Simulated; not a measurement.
# Ta: the γ surface of a lattice plane, part 4 of 4

A grid of calculations on Ta (Fm-3m, No. 225; 6 atoms in the cell), to see where the energy is lowest and how it rises around there.

DFT LDA, scalar-relativistic, plane waves, PAW. Earlier steps stand in the parts before.

### Step 14. Variant: hubbard.sites [{species: Ta, l: d, u_eff: 5.0}], hubbard.double_counting amf, scf.algorithm density_mixing, chi_scale 0.3, ecutwfc left out

input.yaml reads:

```yaml
crystal:
  lattice:
    - [-2.0699878313, -2.0699878313, 0.0]
    - [2.0699878313, -2.0699878313, 0.0]
    - [0.3449979719, -0.3449979719, 12.4199269876]
  atoms:
    - { symbol: Ta, position: [0.0, -0.152775, 0.91665] }
    - { symbol: Ta, position: [0.5, 0.4861138889, 0.0833166667] }
    - { symbol: Ta, position: [0.0, -0.0416638889, 0.2499833333] }
    - { symbol: Ta, position: [0.5, 0.4305583333, 0.41665] }
    - { symbol: Ta, position: [0.0, -0.0972194444, 0.5833166667] }
    - { symbol: Ta, position: [0.5, 0.3750027778, 0.7499833333] }
kpoints:
  mp_grid: { grid: [15, 15, 4] }
hamiltonian:
  xc: lda
  pseudopotentials: { kind: paw, paw: { folder: soft_1 } }
  hubbard: { sites: [{ species: Ta, l: d, u_eff: 5.0 }], double_counting: amf }
scf:
  occupations: { method: gaussian, width: 0.15 }
  algorithm: density_mixing
  initial_density: { chi_scale: 0.3 }
output:
  forces: true
  eigenvalues: true
  stress: true
```

Run with:

```
$ dft run input.yaml --threads 2 --pin off --max-ram 4096MiB --backend cpu --events-out ev --progress --plain --runs-dir out
```

What it wrote (excerpt; [...] marks lines left out):

```text
Warning: <dir> the record states the generating functional pbe (its physics header spells it `PBE`), which answers neither for hamiltonian.xc's functional nor for the lda family's — results may be inconsistent (PPs are generated against a specific XC)
Warning: RAYON_NUM_THREADS=2 ignored (pool sized by the plan → 2); use --threads N
Ta: projections on atomic orbitals take those of the free atom [Kr 4d10 4f14] 5s2 5p6 5d3 6s2, of charge +0.00 (hamiltonian.pseudopotentials.projection_atoms); the dataset's partial waves leave at most 5.8e-5 of an orbital's norm unspanned inside its sphere
[...]
  atom   1  Ta     0.67036502    -0.67036502    -0.17814417
  atom   2  Ta    -0.67036502     0.67036502     0.17814417
  atom   3  Ta     0.18224028    -0.18224028     0.10496807
  atom   4  Ta    -0.01492761     0.01492761     0.01429113
  atom   5  Ta     0.01492761    -0.01492761    -0.01429113
  atom   6  Ta    -0.18224028     0.18224028    -0.10496807
[...]
--- Stress (GPa, compression-positive) ---
        1.052544       0.929495      -0.811243
        0.929495       1.052544       0.811243
       -0.811243       0.811243       4.341007
  P = ⅓ Tr σ = 2.1487 GPa (21.487 kbar)
--- Band table (eV; the first three rows and the last of 248) ---
[...]
Occupation matrices written to <dir>
```

It took 1.8 min on 2 threads of Arm Neoverse N1, shared host; peak memory 1.8 GiB.

| run | ending | energy change | pressure (GPa) | gap (eV) | force (eV/Å) | cycles | time |
| --- | --- | --- | --- | --- | --- | --- | --- |
| step 13 | converged | 0 | 0.7 | 0.00 | 0.94 | 7 | 57 s |
| variant | converged | -71.7 meV/atom (Hubbard term changed: no physical gain or loss) | 2.1 | 0.00 | 0.96 | 11 | 1.8 min |

Changing the Hubbard U, double counting of the Hubbard term, solver and start moves the energy by -71.7 meV/atom, and the pressure goes from 0.7 to 2.1 GPa and the largest force goes from 0.94 to 0.96 eV/Å. The U term adds an energy of its own, so the shift says nothing about which run is better. Cost: 11 SCF cycles against 7, 1.8 min against 57 s.

### Step 15. Grid point (1/6, 3/6) of the map's two axes

input.yaml reads:

```yaml
crystal:
  lattice:
    - [-2.0699878313, -2.0699878313, 0.0]
    - [2.0699878313, -2.0699878313, 0.0]
    - [0.6899959438, -1.3799918875, 12.4199269876]
  atoms:
    - { symbol: Ta, position: [-0.152775, -0.458325, 0.91665] }
    - { symbol: Ta, position: [0.4861138889, 0.4583416667, 0.0833166667] }
    - { symbol: Ta, position: [-0.0416638889, -0.1249916667, 0.2499833333] }
    - { symbol: Ta, position: [0.4305583333, 0.291675, 0.41665] }
    - { symbol: Ta, position: [-0.0972194444, -0.2916583333, 0.5833166667] }
    - { symbol: Ta, position: [0.3750027778, 0.1250083333, 0.7499833333] }
basis:
  ecutwfc: 420
kpoints:
  mp_grid: { grid: [15, 15, 4] }
hamiltonian:
  xc: lda
  pseudopotentials: { kind: paw, paw: { folder: soft_1 } }
scf:
  occupations: { method: gaussian, width: 0.15 }
output:
  forces: true
  stress: true
  eigenvalues: true
```

Run with:

```
$ dft run input.yaml --threads 2 --pin off --max-ram 4096MiB --backend cpu --events-out ev --progress --plain --runs-dir out
```

What it wrote (excerpt; [...] marks lines left out):

```text
[...]
SCF converged after 7 iterations
Free energy (F): -58097.125714 eV
[...]
E sigma→0 (E₀):  -58097.090907 eV
Entropy (-TS):   -0.069613 eV (-11.602 meV/atom)
Fermi energy:    18.867187 eV
[...]
--- Forces (eV/Å), atoms counted from 1 ---
  atom   1  Ta    -1.12820914    -1.12768769    -3.06624981
  atom   2  Ta     1.12820914     1.12768769     3.06624981
  atom   3  Ta    -0.28276298    -0.28303228     0.14376126
  atom   4  Ta     0.00538288     0.00541833    -0.03674212
  atom   5  Ta    -0.00538288    -0.00541833     0.03674212
  atom   6  Ta     0.28276298     0.28303228    -0.14376126
[...]
--- Stress (GPa, compression-positive) ---
       -0.746811       1.876594       0.915733
        1.876594      -0.731831       0.918599
        0.915733       0.918598      13.107413
  P = ⅓ Tr σ = 3.8763 GPa (38.763 kbar)
--- Band table (eV; the first three rows and the last of 451) ---
[...]
```

Run time: 1.8 min. Hardware: 2 threads of Arm Neoverse N1, shared host; peak memory 1.4 GiB.

That is 2.52 J/m² from the zero.

### Step 16. A further run, with the input changed

input.yaml, as its differences from that of step 15:

```diff
@@ -15,3 +15,3 @@
 kpoints:
-  mp_grid: { grid: [15, 15, 4] }
+  mp_grid: { grid: [1, 1, 1] }
 hamiltonian:
@@ -21,5 +21,6 @@
   occupations: { method: gaussian, width: 0.15 }
+  max_iter: 100
 output:
   forces: true
+  eigenvalues: true
   stress: true
-  eigenvalues: true
```

Run with:

```
$ dft run input.yaml --threads 2 --pin off --max-ram 4096MiB --backend cpu --events-out ev --progress --plain --runs-dir out
```

What it wrote (excerpt; [...] marks lines left out):

```text
Warning: <dir> the record states the generating functional pbe (its physics header spells it `PBE`), which answers neither for hamiltonian.xc's functional nor for the lda family's — results may be inconsistent (PPs are generated against a specific XC)
Warning: RAYON_NUM_THREADS=2 ignored (pool sized by the plan → 2); use --threads N
[...]
[... 3 set-up lines as earlier in the session ...]
[...]
Crystal: 6 atoms, lattice volume = 106.435 Å³
Basis set: ecut = 420 eV, 2047 PW (Γ)
[...]
Fermi energy:    19.460941 eV
[...]
--- Forces (eV/Å), atoms counted from 1 ---
  atom   1  Ta    -1.20513583    -1.20513583     1.95308454
  atom   2  Ta     1.20513583     1.20513583    -1.95308454
  atom   3  Ta     0.12999846     0.12999846     1.96527834
  atom   4  Ta     0.51011350     0.51011350    -1.42819115
  atom   5  Ta    -0.51011350    -0.51011350     1.42819115
  atom   6  Ta    -0.12999846    -0.12999846    -1.96527834
[...]
--- Stress (GPa, compression-positive) ---
        2.344076     -19.455860      -1.209711
      -19.455860       2.344076      -1.209711
       -1.209711      -1.209711      21.363001
  P = ⅓ Tr σ = 8.6837 GPa (86.837 kbar)
--- Band table (eV) ---
[...]
```

Wall time 0.81 s (2 threads of Arm Neoverse N1, shared host); peak memory 0.26 GiB.

### Step 17. Checking the result

This run ends as converged, with warnings (pseudo functional mismatch). Its log warns: «<dir> the record states the generating functional pbe (its physics header spells it `PBE`) ...»

Look at the input: kpoints.mp_grid.grid is [1, 1, 1]. Band dispersion is ignored when only one k-point is used.

The way back: set kpoints.mp_grid.grid to [15, 15, 4].

| run | ending | energy change | pressure (GPa) | gap (eV) | force (eV/Å) | cycles | time |
| --- | --- | --- | --- | --- | --- | --- | --- |
| step 15 | converged | 0 | 3.9 | 0.00 | 3.46 | 7 | 1.8 min |
| altered | converged | -1.61 eV/atom | 8.7 | 0.09 | 2.59 | 11 | 0.81 s |

Changing the k-point mesh moves the energy by -1.61 eV/atom, and the pressure goes from 3.9 to 8.7 GPa, the mesh shows a spacing of 0.09 eV at the Fermi level, which on a coarse mesh need not be a gap and the largest force goes from 3.46 to 2.59 eV/Å. The energy is not variational in the mesh, so the sign tells nothing. A gap read on a mesh depends on which points the mesh holds, and a coarse mesh shifts the density too. Cost: 11 SCF cycles against 7, 0.81 s against 1.8 min.

### Step 18. The run at (1/6, 1/6) of the map's two axes

input.yaml reads:

```yaml
crystal:
  lattice:
    - [-2.0699878313, -2.0699878313, 0.0]
    - [2.0699878313, -2.0699878313, 0.0]
    - [0.0, -0.6899959438, 12.4199269876]
  atoms:
    - { symbol: Ta, position: [-0.152775, -0.152775, 0.91665] }
    - { symbol: Ta, position: [0.4861138889, 0.4861138889, 0.0833166667] }
    - { symbol: Ta, position: [-0.0416638889, -0.0416638889, 0.2499833333] }
    - { symbol: Ta, position: [0.4305583333, 0.4305583333, 0.41665] }
    - { symbol: Ta, position: [-0.0972194444, -0.0972194444, 0.5833166667] }
    - { symbol: Ta, position: [0.3750027778, 0.3750027778, 0.7499833333] }
basis:
  ecutwfc: 420
kpoints:
  mp_grid: { grid: [15, 15, 4] }
hamiltonian:
  xc: lda
  pseudopotentials: { kind: paw, paw: { folder: soft_1 } }
scf:
  occupations: { method: gaussian, width: 0.15 }
output:
  forces: true
  stress: true
  eigenvalues: true
```

Run with:

```
$ dft run input.yaml --threads 2 --pin off --max-ram 4096MiB --backend cpu --events-out ev --progress --plain --runs-dir out
```

What it wrote (excerpt; [...] marks lines left out):

```text
[...]
SCF converged after 7 iterations
Free energy (F): -58098.089250 eV
[...]
E sigma→0 (E₀):  -58098.046799 eV
Entropy (-TS):   -0.084901 eV (-14.150 meV/atom)
Fermi energy:    18.849550 eV
[...]
--- Forces (eV/Å), atoms counted from 1 ---
  atom   1  Ta     0.00000000    -1.42731838    -0.47390379
  atom   2  Ta     0.00000000     1.42731838     0.47390379
  atom   3  Ta     0.00000000    -0.30377408     0.05644625
  atom   4  Ta     0.00000000    -0.00453151     0.05329004
  atom   5  Ta     0.00000000     0.00453151    -0.05329004
  atom   6  Ta     0.00000000     0.30377408    -0.05644625
[...]
--- Stress (GPa, compression-positive) ---
       -0.663511       0.000000       0.000000
        0.000000      -0.664787       1.752785
        0.000000       1.752785       4.156983
  P = ⅓ Tr σ = 0.9429 GPa (9.429 kbar)
--- Band table (eV; the first three rows and the last of 248) ---
[...]
```

It took 60 s on 2 threads of Arm Neoverse N1, shared host; peak memory 0.94 GiB.

On the map this point reads 0.72 J/m².

### Step 19. The run at (3/6, 3/6) of the map's two axes

input.yaml reads:

```yaml
crystal:
  lattice:
    - [-2.0699878313, -2.0699878313, 0.0]
    - [2.0699878313, -2.0699878313, 0.0]
    - [0.0, -2.0699878313, 12.4199269876]
  atoms:
    - { symbol: Ta, position: [-0.458325, -0.458325, 0.91665] }
    - { symbol: Ta, position: [0.4583416667, 0.4583416667, 0.0833166667] }
    - { symbol: Ta, position: [-0.1249916667, -0.1249916667, 0.2499833333] }
    - { symbol: Ta, position: [0.291675, 0.291675, 0.41665] }
    - { symbol: Ta, position: [-0.2916583333, -0.2916583333, 0.5833166667] }
    - { symbol: Ta, position: [0.1250083333, 0.1250083333, 0.7499833333] }
basis:
  ecutwfc: 420
kpoints:
  mp_grid: { grid: [15, 15, 4] }
hamiltonian:
  xc: lda
  pseudopotentials: { kind: paw, paw: { folder: soft_1 } }
scf:
  occupations: { method: gaussian, width: 0.15 }
output:
  forces: true
  stress: true
  eigenvalues: true
```

Run with:

```
$ dft run input.yaml --threads 2 --pin off --max-ram 4096MiB --backend cpu --events-out ev --progress --plain --runs-dir out
```

What it wrote (excerpt; [...] marks lines left out):

```text
[...]
SCF converged after 8 iterations
Free energy (F): -58095.481892 eV
[...]
E sigma→0 (E₀):  -58095.449990 eV
Entropy (-TS):   -0.063804 eV (-10.634 meV/atom)
Fermi energy:    18.778652 eV
[...]
--- Forces (eV/Å), atoms counted from 1 ---
  atom   1  Ta     0.00000000     0.00497111    -8.74008308
  atom   2  Ta     0.00000000    -0.00497111     8.74008308
  atom   3  Ta     0.00000000    -0.00174733    -0.41642973
  atom   4  Ta     0.00000000    -0.00092321     0.13940367
  atom   5  Ta     0.00000000     0.00092321    -0.13940367
  atom   6  Ta     0.00000000     0.00174733     0.41642973
[...]
--- Stress (GPa, compression-positive) ---
       -0.969743       0.000000       0.000000
        0.000000      -1.000040       0.036274
        0.000000       0.036274      27.204584
  P = ⅓ Tr σ = 8.4116 GPa (84.116 kbar)
--- Band table (eV; the first three rows and the last of 248) ---
[...]
```

Run time: 61 s. Hardware: 2 threads of Arm Neoverse N1, shared host; peak memory 0.95 GiB.

On the map this point reads 5.59 J/m².

### Step 20. Changing settings: xc_grid 3, hubbard.sites [{species: Ta, l: d, u_eff: 3.0}], hubbard.double_counting fll

input.yaml, as its differences from that of step 19:

```diff
@@ -14,2 +14,3 @@
   ecutwfc: 420
+  xc_grid: 3
 kpoints:
@@ -19,2 +20,3 @@
   pseudopotentials: { kind: paw, paw: { folder: soft_1 } }
+  hubbard: { sites: [{ species: Ta, l: d, u_eff: 3.0 }], double_counting: fll }
 scf:
@@ -23,3 +25,3 @@
   forces: true
+  eigenvalues: true
   stress: true
-  eigenvalues: true
```

Run with:

```
$ dft run input.yaml --threads 2 --pin off --max-ram 4096MiB --backend cpu --events-out ev --progress --plain --runs-dir out
```

What it wrote (excerpt; [...] marks lines left out):

```text
Warning: <dir> the record states the generating functional pbe (its physics header spells it `PBE`), which answers neither for hamiltonian.xc's functional nor for the lda family's — results may be inconsistent (PPs are generated against a specific XC)
Warning: crystal.symmetry: narrowed to the stabiliser of the k-point mesh — unitary ops 16 → 4; excluded 12 operations that carry a point of the 15×15×4 mesh (shift [0, 0, 0]) off the mesh (the run samples exactly the mesh kpoints.mp_grid names, as under crystal.symmetry.detect: false, [...]
Warning: RAYON_NUM_THREADS=2 ignored (pool sized by the plan → 2); use --threads N
[...]
E sigma→0 (E₀):  -58073.945631 eV
Entropy (-TS):   -0.055789 eV (-9.298 meV/atom)
Fermi energy:    18.998182 eV
[...]
--- Forces (eV/Å), atoms counted from 1 ---
  atom   1  Ta     0.00000000     0.00376454    -8.22419122
  atom   2  Ta     0.00000000    -0.00376454     8.22419122
  atom   3  Ta     0.00000000    -0.00317274    -0.41571572
  atom   4  Ta     0.00000000    -0.00002024     0.16416780
  atom   5  Ta     0.00000000     0.00002024    -0.16416780
  atom   6  Ta     0.00000000     0.00317274     0.41571572
[...]
--- Stress (GPa, compression-positive) ---
        2.606608       0.000000       0.000000
        0.000000       2.551173       0.036451
        0.000000       0.036451      29.238604
  P = ⅓ Tr σ = 11.4655 GPa (114.655 kbar)
--- Band table (eV; the first three rows and the last of 248) ---
[...]
Occupation matrices written to <dir>
```

It took 91 s on 2 threads of Arm Neoverse N1, shared host; peak memory 1.9 GiB.

| run | ending | energy change | pressure (GPa) | gap (eV) | force (eV/Å) | cycles | time |
| --- | --- | --- | --- | --- | --- | --- | --- |
| step 19 | converged | 0 | 8.4 | 0.00 | 8.74 | 8 | 61 s |
| variant | converged | +3.58 eV/atom (Hubbard term changed: no physical gain or loss) | 11.5 | 0.00 | 8.22 | 9 | 91 s |

Changing the numerical grids, Hubbard U and double counting of the Hubbard term moves the energy by +3.58 eV/atom, and the pressure goes from 8.4 to 11.5 GPa and the largest force goes from 8.74 to 8.22 eV/Å. The U term adds an energy of its own, so the shift says nothing about which run is better. Cost: 9 SCF cycles against 8, 91 s against 61 s.

### Step 21. All points together

10 points were computed, 26 more follow by symmetry. Energies in J/m², from the perfect crystal:

```
slide along a2 ↓, slide along a1 →   0/6   1/6   2/6   3/6   4/6   5/6
                               5/6  0.32  0.72  1.75  2.52  1.75  0.72
                               4/6  1.36  1.75  3.11  4.24  3.11  1.75
                               3/6  2.04  2.52  4.24  5.59  4.24  2.52
                               2/6  1.36  1.75  3.11  4.24  3.11  1.75
                               1/6  0.32  0.72  1.75  2.52  1.75  0.72
                               0/6  0.00  0.32  1.36  2.04  1.36  0.32
```

On the same grid, largest force on an atom (eV/Å):

```csv
"slide along a2 ↓, slide along a1 →",0/6,1/6,2/6,3/6,4/6,5/6
5/6,0.9,1.5,2.6,3.5,2.6,1.5
4/6,2.0,2.6,4.9,6.6,4.9,2.6
3/6,2.4,3.5,6.6,8.7,6.6,3.5
2/6,2.0,2.6,4.9,6.6,4.9,2.6
1/6,0.9,1.5,2.6,3.5,2.6,1.5
0/6,0.0,0.9,2.0,2.4,2.0,0.9
```

On the same grid, pressure (GPa):

```
slide along a2 ↓, slide along a1 →  0/6  1/6  2/6  3/6  4/6  5/6
                               5/6  0.7  0.9  2.5  3.9  2.5  0.9
                               4/6  2.3  2.5  4.8  6.5  4.8  2.5
                               3/6  3.3  3.9  6.5  8.4  6.5  3.9
                               2/6  2.3  2.5  4.8  6.5  4.8  2.5
                               1/6  0.7  0.9  2.5  3.9  2.5  0.9
                               0/6  0.1  0.7  2.3  3.3  2.3  0.7
```

Energy (J/m²) at eleven even steps along the easiest path on the interpolated surface, from (0/6, 0/6) of the map's two axes: 0.00, 0.10, 0.45, 1.07, 1.71, 2.04, 1.78, 1.17, 0.53, 0.13, 0.00.

### Step 22. What came out

The summary covers parts 1 to 4. Changes of volume or cell count from the first structure of part 1.

| quantity | value |
| --- | --- |
| relaxed cell (conventional) | a = 4.140 Å, b = 4.140 Å, c = 4.140 Å, α = 90.00°, β = 90.00°, γ = 90.00° |
| space group (0.01 Å) | Fm-3m (No. 225) |
| volume | 17.74 Å³/atom |
| lowest point | (0/6, 0/6) of the map's two axes, 0.00 J/m² |
| highest computed point | (3/6, 3/6) of the map's two axes, 5.59 J/m² above the lowest |
| largest force on an atom (eV/Å) | 0.0 at (0/6, 0/6) of the map's two axes to 8.7 at (3/6, 3/6) of the map's two axes; 0.0 at the lowest point |
| pressure (GPa) | 0.1 at (0/6, 0/6) of the map's two axes to 8.4 at (3/6, 3/6) of the map's two axes; 0.1 at the lowest point |
| time for all points | 13 min on 2 threads, shared host |
| step 9, run with xc pbesol, dr2_threshold 1.0e-06, eigensolver.kind davidson, ecutwfc left out (against step 8) | converged; the pressure goes from 2.5 to 7.9 GPa; the largest force goes from 2.62 to 2.79 eV/Å |
| step 11, run with ecutrho_ratio 9, ecutwfc left out (against step 10) | 0.0 meV/atom |
| step 14, run with hubbard.sites [{species: Ta, l: d, u_eff: 5.0}], hubbard.double_counting amf, scf.algorithm density_mixing, chi_scale 0.3, ecutwfc left out (against step 13) | -71.7 meV/atom; the pressure goes from 0.7 to 2.1 GPa; the largest force goes from 0.94 to 0.96 eV/Å |
| step 16, run with mp_grid.grid [1, 1, 1] (against step 15) | converged, 11 SCF cycles; not a sound result |

What this shows: The relaxed volume is 5.6 % smaller than at the start. LDA usually gives cells that are too small. The lowest computed point is at (0/6, 0/6) of the map's two axes, which is the perfect crystal itself. No other kind of well shows on this grid. The highest computed point, (3/6, 3/6) of the map's two axes, lies 5.59 J/m² above the lowest. On the interpolated surface the easiest way out of the lowest well to its copy in the next cell or period passes a barrier of about 2 J/m². Spin-orbit coupling is left out for Ta.
